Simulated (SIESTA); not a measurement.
Runs of SIESTA 5.4.2 on HfB. The structure is cubic, space group Fm-3m (No. 225). Conventional cell: a = 4.620 Å, b = 4.620 Å, c = 4.620 Å, α = 90.00°, β = 90.00°, γ = 90.00°. Hf (site symmetry m-3m) has 6 B at 2.31 Å as nearest neighbours. B (site symmetry m-3m) has 6 Hf at 2.31 Å as nearest neighbours. 

```csv
task,level,potentials or basis,cell,k mesh,optimiser,force tolerance,stress tolerance (GPa),hamiltonian tolerance,density-matrix tolerance,gap on the mesh (eV),pressure (GPa)
band structure,vdW-DF-C09,"PseudoDojo 0.4 standard (PBE files), DZP (energy shift 0.003 Ry; two zetas on semicore shells)",as given,10 × 10 × 10,-,-,-,-,-,none,26.6
relaxation of cell and atoms,PBEsol,"PseudoDojo 0.4 standard (PBEsol files), DZP (energy shift 0.003 Ry; two zetas on semicore shells)",relaxed,8 × 8 × 8,Broyden,0.01 eV/Å,0.05,-,-,none,0.0
band structure,vdW-DF,"PseudoDojo 0.4 standard (PBE files), DZP (energy shift 0.003 Ry; two zetas on semicore shells)",as given,10 × 10 × 10,-,-,-,-,-,none,36.9
band structure,vdW-DF-cx,"PseudoDojo 0.4 standard (PBE files), DZP (energy shift 0.003 Ry; two zetas on semicore shells)",as given,10 × 10 × 10,-,-,-,-,-,none,(a)
```

Alike in all rows: no spin polarisation; smearing fermi-dirac 0.05 eV; grid cutoff 800 Ry; energy shift 0.003 Ry.

Problem. Fill in the values left out.

Solution. (a) 27.3.

Caveats: short orbitals over semicore shells can move pressures by several GPa; the basis of atomic orbitals isn't converged, which shifts pressures, moduli and gaps; the potentials were made for another functional, which shifts forces and pressure (some runs); spin-orbit coupling is left out, which moves the levels of the heavy elements (some runs); the pressure on the cell as given is tens of GPa (some runs).

A k mesh can miss the band edges, and the runs leave out spin-orbit coupling on Hf.

A gap of «none» marks a metal or a gap under the smearing width.

Runs at the PBE level aren't shown here.

Wall time of the runs with 2 atoms in the input: vdW-DF-C09 band structure, 90 s; vdW-DF-cx band structure, 91 s; vdW-DF band structure, 98 s; PBEsol cell relaxation, 4.2 min. They ran on one thread of Intel Xeon 6975P-C (Granite Rapids) or Intel Xeon Platinum 8488C (Sapphire Rapids). Launch command of the longest: `siesta HfB.fdf > HfB.out 2>&1`. Each time covers all that its run computed. The hosts were shared, so the times are rough.
